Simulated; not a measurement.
# TiAu: LDA, GGA and meta-GGA on one cell

Aim: hold the geometry of TiAu and change the functional (LDA, r²SCAN, PBE), with LAPW and PAW, to see how pressure and electronic structure move. Some runs scale the volume too.

Program: an electronic-structure code. Level of theory: DFT, scalar-relativistic, functionals as named in each step. These are calculated values, not measurements.

### Step 1. Starting point

It takes space group Pm-3m (No. 221, cubic). Conventional cell: a = 3.279 Å, b = 3.279 Å, c = 3.279 Å, α = 90.00°, β = 90.00°, γ = 90.00°. Ti (site symmetry m-3m) is surrounded by 8 Au at 2.84 Å. Around Au (site symmetry m-3m) lie 8 Ti at 2.84 Å.

As a file:

```xyz
2
Lattice="3.2789 0.0000 0.0000 0.0000 3.2789 0.0000 0.0000 0.0000 3.2789" Properties=species:S:1:pos:R:3 pbc="T T T"
Ti    1.6395    1.6395    1.6395
Au    0.0000    0.0000    0.0000
```

Atoms are numbered in the order of the input: Ti1, Au2.

### Step 2. LDA, LAPW

Contents of input.yaml:

```yaml
crystal:
  lattice:
    - [3.278944, 0.0, 0.0]
    - [0.0, 3.278944, 0.0]
    - [0.0, 0.0, 3.278944]
  atoms:
    - { symbol: Ti, position: [0.5, 0.5, 0.5], spin: 1.0 }
    - { symbol: Au, position: [0.0, 0.0, 0.0] }
magnetization:
  spin_polarized: true
kpoints:
  mp_grid: { grid: [10, 10, 10] }
  band_path:
    path:
      - [0.0, 0.0, 0.0]
      - [0.0, 0.5, 0.0]
      - [0.5, 0.5, 0.0]
      - [0.0, 0.0, 0.0]
      - [0.5, 0.5, 0.5]
      - [0.0, 0.5, 0.0]
      - [0.5, 0.5, 0.5]
      - [0.5, 0.5, 0.0]
    npoints: 5
scf:
  occupations: { method: fermi_dirac, width: 0.03 }
hamiltonian:
  xc: lda
  pseudopotentials: { kind: all_electron, lapw: { basis_error: 0.0005 } }
output:
  forces: true
  stress: true
  eigenvalues: true
```

The log of the run, cut to the lines that bear on the results:

```text
LAPW: plane waves up to 8.234 Å⁻¹, error target 5.0e-4 eV per atom; small_component_spin mean_spin; Ti in spheres of 1.378 Å, 12 of its electrons in bands, Dirac shells []; Au in spheres of 1.461 Å, 43 of its electrons in bands, Dirac shells []
[...]
Pseudopotentials: kind: all_electron
Pseudopotential: Ti, LAPW, valence charge 12, Koelling and Harmon's equation, gaussian nucleus
Pseudopotential: Au, LAPW, valence charge 43, Koelling and Harmon's equation, gaussian nucleus
Functional definition: SPW92
[...]
Crystal: 2 atoms, lattice volume = 35.253 Å³
Basis set: ecut = 258.31964821628134 eV, 341 PW (Γ), exchange–correlation at level 2
Bands: 34, of which v1, the nominal top of the filled ones, is band 28 counted from 1 (27 counted from 0)
Symmetry: 48 space group operations
Space group: Pm-3m (ITA 221), of the structure as read, at distance tolerance 3.3e-5 Å
Magnetic group: BNS 221.92 (UNI 1594), of the structure as read, at distance tolerance 3.3e-5 Å
k-points: 56 of 1000
[...]
Starting moments: Σ|m| = 1 μB on 1 of 2 sites
[...]
SCF iter   1: F=—  HF=-540126.737526 eV  |F-HF|=—  |Δ(HF+E_count)|=         —  Δρ=3.01e-2 (↑2.15e-2 ↓3.01e-2)  dr2=9.17e-1  dr2_m=7.27e-2  M=0.359 μB ∫|m|=0.364 μB  β_m=0.30  ethr=1.67e-3  ⟨swp⟩=2.0  Hψ=24428  notcnv=0
[...]
spin=Collinear: Kerker preconditioning applied to the charge; magnetization (m = ρ↑ − ρ↓) channel mixes plain (no charge-response kernel on spin).
[...]
the basis was enlarged: its passes take 755.3 KiB over the memory plan, 2 of 2 planned eigensolver slots
[...]
SCF iter  11: F=-540125.368374 eV  HF=-540125.368374 eV  |F-HF|=8.15e-10  |Δ(HF+E_count)|=   5.82e-9  Δρ=6.73e-7 (↑6.65e-7 ↓6.73e-7)  dr2=1.07e-9  dr2_m=3.13e-13  M=0.328 μB ∫|m|=0.329 μB  ethr=3.68e-11  ⟨swp⟩=2.0  Hψ=11197  notcnv=0
[...]
NSCF: frozen V_eff on 36 k-points
SCF converged after 11 iterations
Magnetization: 0.3285 μB (27.6642 up, 27.3358 down)
Absolute magnetization: 0.3291 μB (∫|ρ↑−ρ↓|)
Spin contamination: 0.0012 ħ² per cell (⟨S²⟩ above its minimum at these occupations)
Per-site moments (μB) at R_I (Å): [(0.2582028589824237, 1.37841354185972), (0.028140036199872043, 1.4612352174127774)]
Free energy (F): -540125.368374 eV
[...]
E sigma→0 (E₀):  -540125.364150 eV
Entropy (-TS):   -0.008448 eV (-4.224 meV/atom)
Fermi energy:    18.904091 eV
[...]
--- Forces (eV/Å), atoms counted from 1 ---
  atom   1  Ti    -0.00000000     0.00000000    -0.00000000
  atom   2  Au    -0.00000000    -0.00000000    -0.00000000
[...]
--- Stress (GPa, compression-positive) ---
      -11.758241       0.000000       0.000000
        0.000000     -11.758241       0.000000
        0.000000       0.000000     -11.758241
  P = ⅓ Tr σ = -11.7582 GPa (-117.582 kbar)
--- Band table (eV; the first three rows and the last of 112) ---
[...]
```

Wall time 52 s (1 thread, shared host).

Result: pressure -11.76 GPa; no gap; spin moments Ti1 0.26, Au2 0.03 μB.

### Step 3. LDA, PAW

Edit input.yaml of step 2 so:

```diff
@@ -27,3 +27,3 @@
   xc: lda
-  pseudopotentials: { kind: all_electron, lapw: { basis_error: 0.0005 } }
+  pseudopotentials: { kind: paw }
 output:
@@ -32 +32,2 @@
   eigenvalues: true
+  efg: { contact_densities: true }
```

The log of the run, cut to the lines that bear on the results:

```text
Au: output.efg is read without spin–orbit coupling, which moves field gradients at and beside such atoms by some per cent and up to a factor of two; PAW files take it under magnetization.noncollinear and magnetization.spin_orbit
[...]
Pseudopotentials: kind: paw
Pseudopotential: Ti, paw, valence charge 12, recommended cutoff 420 eV (normal)
Pseudopotential: Au, paw, valence charge 19, recommended cutoff 420 eV (normal)
[... 1 set-up line as earlier in the session ...]
[...]
Crystal: 2 atoms, lattice volume = 35.253 Å³
Basis set: ecut = 420 eV, 739 PW (Γ)
Bands: 20, of which v1, the nominal top of the filled ones, is band 16 counted from 1 (15 counted from 0)
[... 2 set-up lines as earlier in the session ...]
Magnetic group: BNS 221.92 (UNI 1594), of the structure as read, at distance tolerance 3.3e-5 Å
k-points: 56 of 1000
[...]
--- Forces (eV/Å), atoms counted from 1 ---
  atom   1  Ti     0.00000000     0.00000000     0.00000000
  atom   2  Au    -0.00000000     0.00000000     0.00000000
[...]
--- Stress (GPa, compression-positive) ---
      -11.758260      -0.000000       0.000000
        0.000000     -11.758260       0.000000
       -0.000000       0.000000     -11.758260
  P = ⅓ Tr σ = -11.7583 GPa (-117.583 kbar)
--- PAW observables at the nuclei: V_zz in 10²¹ V/m², potentials from the cell's mean, atoms counted from 1 ---
  atom   1  Ti V_zz =    +0.000000   η = 0.0000   by run symmetry: forbidden
            electrostatic potential = -2535.526487 V   contact ρ = 56419.289495 e/Å³   contact ρ_s (e/Å³): all electrons -0.270983, valence +0.172882
  atom   2  Au V_zz =    +0.000000   η = 0.0000   by run symmetry: forbidden
            electrostatic potential = -16456.649441 V   contact ρ = 13029066.257155 e/Å³   contact ρ_s (e/Å³): all electrons -2.183691, valence -2.001049
--- Band table (eV; the first three rows and the last of 112) ---
[... band rows left out ...]
[...]
```

Run time: 9.8 s. Hardware: 1 thread, shared host.

Result: pressure -11.76 GPa; no gap; spin moments Ti1 0.24, Au2 0.02 μB.

### Step 4. LDA, LAPW, volume × 0.96

Contents of input.yaml:

```yaml
crystal:
  lattice:
    - [3.2346285135, 0.0, 0.0]
    - [0.0, 3.2346285135, 0.0]
    - [0.0, 0.0, 3.2346285135]
  atoms:
    - { symbol: Ti, position: [0.5, 0.5, 0.5], spin: 1.0 }
    - { symbol: Au, position: [0.0, 0.0, 0.0] }
magnetization:
  spin_polarized: true
kpoints:
  mp_grid: { grid: [10, 10, 10] }
scf:
  occupations: { method: fermi_dirac, width: 0.03 }
hamiltonian:
  xc: lda
  pseudopotentials: { kind: all_electron, lapw: { basis_error: 0.0005 } }
output:
  forces: true
  stress: true
  eigenvalues: true
```

The log of the run, cut to the lines that bear on the results:

```text
LAPW: plane waves up to 8.356 Å⁻¹, error target 5.0e-4 eV per atom; small_component_spin mean_spin; Ti in spheres of 1.359 Å, 12 of its electrons in bands, Dirac shells []; Au in spheres of 1.443 Å, 43 of its electrons in bands, Dirac shells []
[...]
[... 4 set-up lines as earlier in the session ...]
[...]
Crystal: 2 atoms, lattice volume = 33.843 Å³
Basis set: ecut = 266.02469722552036 eV, 341 PW (Γ), exchange–correlation at level 2
Bands: 34, of which v1, the nominal top of the filled ones, is band 28 counted from 1 (27 counted from 0)
[... 1 set-up line as earlier in the session ...]
Space group: Pm-3m (ITA 221), of the structure as read, at distance tolerance 3.2e-5 Å
[...]
SCF converged after 12 iterations
Magnetization: 0.2647 μB (27.6324 up, 27.3676 down)
Absolute magnetization: 0.2651 μB (∫|ρ↑−ρ↓|)
Spin contamination: 0.0010 ħ² per cell (⟨S²⟩ above its minimum at these occupations)
Per-site moments (μB) at R_I (Å): [(0.2046094593385419, 1.3585736722765613), (0.025041485520631568, 1.442696750477752)]
Free energy (F): -540125.450280 eV
[...]
E sigma→0 (E₀):  -540125.446006 eV
Entropy (-TS):   -0.008548 eV (-4.274 meV/atom)
Fermi energy:    19.882207 eV
[...]
--- Forces (eV/Å), atoms counted from 1 ---
  atom   1  Ti    -0.00000000     0.00000000    -0.00000000
  atom   2  Au    -0.00000000     0.00000000     0.00000000
[...]
--- Stress (GPa, compression-positive) ---
       -6.635304       0.000000       0.000000
        0.000000      -6.635304      -0.000000
        0.000000      -0.000000      -6.635304
  P = ⅓ Tr σ = -6.6353 GPa (-66.353 kbar)
--- Band table (eV; the first three rows and the last of 112) ---
[...]
```

Wall time 51 s (1 thread, shared host).

In short: pressure -6.64 GPa; no gap; spin moments Ti1 0.20, Au2 0.03 μB.

### Step 5. LDA, PAW, volume × 0.96

Edit input.yaml of step 4 so:

```diff
@@ -16,3 +16,3 @@
   xc: lda
-  pseudopotentials: { kind: all_electron, lapw: { basis_error: 0.0005 } }
+  pseudopotentials: { kind: paw }
 output:
@@ -21 +21,2 @@
   eigenvalues: true
+  efg: { contact_densities: true }
```

The log of the run, cut to the lines that bear on the results:

```text
Au: output.efg is read without spin–orbit coupling, which moves field gradients at and beside such atoms by some per cent and up to a factor of two; PAW files take it under magnetization.noncollinear and magnetization.spin_orbit
[...]
[... 4 set-up lines as earlier in the session ...]
[...]
Crystal: 2 atoms, lattice volume = 33.843 Å³
Basis set: ecut = 420 eV, 691 PW (Γ)
Bands: 20, of which v1, the nominal top of the filled ones, is band 16 counted from 1 (15 counted from 0)
[... 2 set-up lines as earlier in the session ...]
Magnetic group: BNS 221.92 (UNI 1594), of the structure as read, at distance tolerance 3.2e-5 Å
k-points: 56 of 1000
[...]
--- Forces (eV/Å), atoms counted from 1 ---
  atom   1  Ti     0.00000000     0.00000000     0.00000000
  atom   2  Au    -0.00000000     0.00000000     0.00000000
[...]
--- Stress (GPa, compression-positive) ---
       -6.637659       0.000000       0.000000
       -0.000000      -6.637659      -0.000000
        0.000000      -0.000000      -6.637659
  P = ⅓ Tr σ = -6.6377 GPa (-66.377 kbar)
--- PAW observables at the nuclei: V_zz in 10²¹ V/m², potentials from the cell's mean, atoms counted from 1 ---
  atom   1  Ti V_zz =    +0.000000   η = 0.0000   by run symmetry: forbidden
            electrostatic potential = -2536.636122 V   contact ρ = 56419.729639 e/Å³   contact ρ_s (e/Å³): all electrons -0.208314, valence +0.142765
  atom   2  Au V_zz =    -0.000000   η = 0.0000   by run symmetry: forbidden
            electrostatic potential = -16457.530154 V   contact ρ = 13029087.988626 e/Å³   contact ρ_s (e/Å³): all electrons -1.668859, valence -1.512061
--- Band table (eV; the first three rows and the last of 112) ---
[... band rows left out ...]
[...]
```

It took 8.7 s on 1 thread, shared host.

In short: pressure -6.64 GPa; no gap; spin moments Ti1 0.19, Au2 0.02 μB.

### Step 6. r²SCAN, LAPW

Contents of input.yaml:

```yaml
crystal:
  lattice:
    - [3.278944, 0.0, 0.0]
    - [0.0, 3.278944, 0.0]
    - [0.0, 0.0, 3.278944]
  atoms:
    - { symbol: Ti, position: [0.5, 0.5, 0.5], spin: 1.0 }
    - { symbol: Au, position: [0.0, 0.0, 0.0] }
magnetization:
  spin_polarized: true
kpoints:
  mp_grid: { grid: [10, 10, 10] }
  band_path:
    path:
      - [0.0, 0.0, 0.0]
      - [0.0, 0.5, 0.0]
      - [0.5, 0.5, 0.0]
      - [0.0, 0.0, 0.0]
      - [0.5, 0.5, 0.5]
      - [0.0, 0.5, 0.0]
      - [0.5, 0.5, 0.5]
      - [0.5, 0.5, 0.0]
    npoints: 5
scf:
  occupations: { method: fermi_dirac, width: 0.03 }
hamiltonian:
  xc: r2scan
  pseudopotentials: { kind: all_electron, lapw: { basis_error: 0.0005 } }
output:
  forces: true
  stress: true
  eigenvalues: true
```

The log of the run, cut to the lines that bear on the results:

```text
LAPW: plane waves up to 8.243 Å⁻¹, error target 5.0e-4 eV per atom; small_component_spin mean_spin; Ti in spheres of 1.380 Å, 12 of its electrons in bands, Dirac shells []; Au in spheres of 1.460 Å, 43 of its electrons in bands, Dirac shells []
[...]
[... 3 set-up lines as earlier in the session ...]
Functional definition: r2SCAN
[...]
Crystal: 2 atoms, lattice volume = 35.253 Å³
Basis set: ecut = 258.87692893872855 eV, 341 PW (Γ), exchange–correlation at level 3
Bands: 34, of which v1, the nominal top of the filled ones, is band 28 counted from 1 (27 counted from 0)
[... 2 set-up lines as earlier in the session ...]
[...]
SCF converged after 17 iterations
Magnetization: 1.3009 μB (28.1504 up, 26.8496 down)
Absolute magnetization: 1.3124 μB (∫|ρ↑−ρ↓|)
Spin contamination: 0.0188 ħ² per cell (⟨S²⟩ above its minimum at these occupations)
Per-site moments (μB) at R_I (Å): [(1.0199620417362354, 1.3796003772323138), (0.1061782858237379, 1.4600483820401837)]
Free energy (F): -540524.703970 eV
[...]
E sigma→0 (E₀):  -540524.701642 eV
Entropy (-TS):   -0.004656 eV (-2.328 meV/atom)
Fermi energy:    19.248960 eV
[...]
--- Forces (eV/Å), atoms counted from 1 ---
  atom   1  Ti    -0.00000000     0.00000000     0.00000000
  atom   2  Au    -0.00000000     0.00000000    -0.00000000
[...]
--- Stress (GPa, compression-positive) ---
       -2.570174       0.000000       0.000000
        0.000000      -2.570174       0.000000
        0.000000       0.000000      -2.570174
  P = ⅓ Tr σ = -2.5702 GPa (-25.702 kbar)
--- Band table (eV; the first three rows and the last of 112) ---
[...]
```

Run time: 1.8 min. Hardware: 1 thread, shared host.

Read from it: pressure -2.57 GPa; no gap; spin moments Ti1 1.02, Au2 0.11 μB.

### Step 7. r²SCAN, PAW

Edit input.yaml of step 6 so:

```diff
@@ -27,3 +27,3 @@
   xc: r2scan
-  pseudopotentials: { kind: all_electron, lapw: { basis_error: 0.0005 } }
+  pseudopotentials: { kind: paw }
 output:
@@ -32 +32,2 @@
   eigenvalues: true
+  efg: { contact_densities: true }
```

The log of the run, cut to the lines that bear on the results:

```text
Au: output.efg is read without spin–orbit coupling, which moves field gradients at and beside such atoms by some per cent and up to a factor of two; PAW files take it under magnetization.noncollinear and magnetization.spin_orbit
[...]
[... 1 set-up line as earlier in the session ...]
Pseudopotential: Ti, paw, valence charge 12, recommended cutoff 500 eV (meta_gga)
Pseudopotential: Au, paw, valence charge 19, recommended cutoff 500 eV (meta_gga)
[... 1 set-up line as earlier in the session ...]
[...]
Crystal: 2 atoms, lattice volume = 35.253 Å³
Basis set: ecut = 500 eV, 895 PW (Γ), exchange–correlation on 96×96×96 points (64 copies of the dense FFT grid, shifted against one another)
Bands: 20, of which v1, the nominal top of the filled ones, is band 16 counted from 1 (15 counted from 0)
[... 2 set-up lines as earlier in the session ...]
[...]
--- Forces (eV/Å), atoms counted from 1 ---
  atom   1  Ti     0.00000000    -0.00000000     0.00000000
  atom   2  Au    -0.00000000     0.00000000     0.00000000
[...]
--- Stress (GPa, compression-positive) ---
       -2.596998      -0.000000       0.000000
        0.000000      -2.596998       0.000000
       -0.000000       0.000000      -2.596998
  P = ⅓ Tr σ = -2.5970 GPa (-25.970 kbar)
--- PAW observables at the nuclei: V_zz in 10²¹ V/m², potentials from the cell's mean, atoms counted from 1 ---
  atom   1  Ti V_zz =    -0.000000   η = 0.0000   by run symmetry: forbidden
            electrostatic potential = -2535.120270 V   contact ρ = 56719.913617 e/Å³   contact ρ_s (e/Å³): all electrons -0.467652, valence +1.789580
  atom   2  Au V_zz =    -0.000000   η = 0.0000   by run symmetry: forbidden
            electrostatic potential = -16457.028307 V   contact ρ = 13073163.690126 e/Å³   contact ρ_s (e/Å³): all electrons -9.884871, valence -8.843604
--- Band table (eV; the first three rows and the last of 112) ---
[... band rows left out ...]
[...]
```

Run time: 22 s. Hardware: 1 thread, shared host.

Read from it: pressure -2.60 GPa; no gap; spin moments Ti1 0.97, Au2 0.10 μB.

### Step 8. r²SCAN, LAPW, volume × 0.96

Contents of input.yaml:

```yaml
crystal:
  lattice:
    - [3.2346285135, 0.0, 0.0]
    - [0.0, 3.2346285135, 0.0]
    - [0.0, 0.0, 3.2346285135]
  atoms:
    - { symbol: Ti, position: [0.5, 0.5, 0.5], spin: 1.0 }
    - { symbol: Au, position: [0.0, 0.0, 0.0] }
magnetization:
  spin_polarized: true
kpoints:
  mp_grid: { grid: [10, 10, 10] }
scf:
  occupations: { method: fermi_dirac, width: 0.03 }
hamiltonian:
  xc: r2scan
  pseudopotentials: { kind: all_electron, lapw: { basis_error: 0.0005 } }
output:
  forces: true
  stress: true
  eigenvalues: true
```

The log of the run, cut to the lines that bear on the results:

```text
LAPW: plane waves up to 8.367 Å⁻¹, error target 5.0e-4 eV per atom; small_component_spin mean_spin; Ti in spheres of 1.360 Å, 12 of its electrons in bands, Dirac shells []; Au in spheres of 1.441 Å, 43 of its electrons in bands, Dirac shells []
[...]
[... 4 set-up lines as earlier in the session ...]
[...]
Crystal: 2 atoms, lattice volume = 33.843 Å³
Basis set: ecut = 266.73461531340104 eV, 341 PW (Γ), exchange–correlation at level 3
Bands: 34, of which v1, the nominal top of the filled ones, is band 28 counted from 1 (27 counted from 0)
[... 2 set-up lines as earlier in the session ...]
[...]
SCF converged after 16 iterations
Magnetization: 1.2631 μB (28.1316 up, 26.8684 down)
Absolute magnetization: 1.2752 μB (∫|ρ↑−ρ↓|)
Spin contamination: 0.0168 ħ² per cell (⟨S²⟩ above its minimum at these occupations)
Per-site moments (μB) at R_I (Å): [(0.9792349836800991, 1.3600214550728857), (0.11023757366218945, 1.4412489676814277)]
Free energy (F): -540524.701705 eV
[...]
E sigma→0 (E₀):  -540524.699041 eV
Entropy (-TS):   -0.005327 eV (-2.663 meV/atom)
Fermi energy:    20.237015 eV
[...]
--- Forces (eV/Å), atoms counted from 1 ---
  atom   1  Ti     0.00000000     0.00000000    -0.00000000
  atom   2  Au    -0.00000000    -0.00000000     0.00000000
[...]
--- Stress (GPa, compression-positive) ---
        3.318195       0.000000      -0.000000
        0.000000       3.318195       0.000000
       -0.000000       0.000000       3.318195
  P = ⅓ Tr σ = 3.3182 GPa (33.182 kbar)
--- Band table (eV; the first three rows and the last of 112) ---
[...]
```

It took 98 s on 1 thread, shared host.

In short: pressure 3.32 GPa; no gap; spin moments Ti1 0.98, Au2 0.11 μB.

### Step 9. r²SCAN, PAW, volume × 0.96

Edit input.yaml of step 8 so:

```diff
@@ -16,3 +16,3 @@
   xc: r2scan
-  pseudopotentials: { kind: all_electron, lapw: { basis_error: 0.0005 } }
+  pseudopotentials: { kind: paw }
 output:
@@ -21 +21,2 @@
   eigenvalues: true
+  efg: { contact_densities: true }
```

The log of the run, cut to the lines that bear on the results:

```text
Au: output.efg is read without spin–orbit coupling, which moves field gradients at and beside such atoms by some per cent and up to a factor of two; PAW files take it under magnetization.noncollinear and magnetization.spin_orbit
[...]
[... 4 set-up lines as earlier in the session ...]
[...]
Crystal: 2 atoms, lattice volume = 33.843 Å³
Basis set: ecut = 500 eV, 847 PW (Γ), exchange–correlation on 96×96×96 points (64 copies of the dense FFT grid, shifted against one another)
Bands: 20, of which v1, the nominal top of the filled ones, is band 16 counted from 1 (15 counted from 0)
[... 2 set-up lines as earlier in the session ...]
[...]
--- Forces (eV/Å), atoms counted from 1 ---
  atom   1  Ti     0.00000000     0.00000000     0.00000000
  atom   2  Au    -0.00000000    -0.00000000     0.00000000
[...]
--- Stress (GPa, compression-positive) ---
        3.277761       0.000000       0.000000
        0.000000       3.277761       0.000000
        0.000000       0.000000       3.277761
  P = ⅓ Tr σ = 3.2778 GPa (32.778 kbar)
--- PAW observables at the nuclei: V_zz in 10²¹ V/m², potentials from the cell's mean, atoms counted from 1 ---
  atom   1  Ti V_zz =    +0.000000   η = 0.0000   by run symmetry: forbidden
            electrostatic potential = -2536.201808 V   contact ρ = 56720.519467 e/Å³   contact ρ_s (e/Å³): all electrons -0.442297, valence +1.720536
  atom   2  Au V_zz =    +0.000000   η = 0.0000   by run symmetry: forbidden
            electrostatic potential = -16457.910787 V   contact ρ = 13073184.640695 e/Å³   contact ρ_s (e/Å³): all electrons -9.415174, valence -8.370284
--- Band table (eV; the first three rows and the last of 112) ---
[... band rows left out ...]
[...]
```

Wall time 19 s (1 thread, shared host).

Read from it: pressure 3.28 GPa; no gap; spin moments Ti1 0.93, Au2 0.10 μB.

(Part 1 of 2 ends here.)
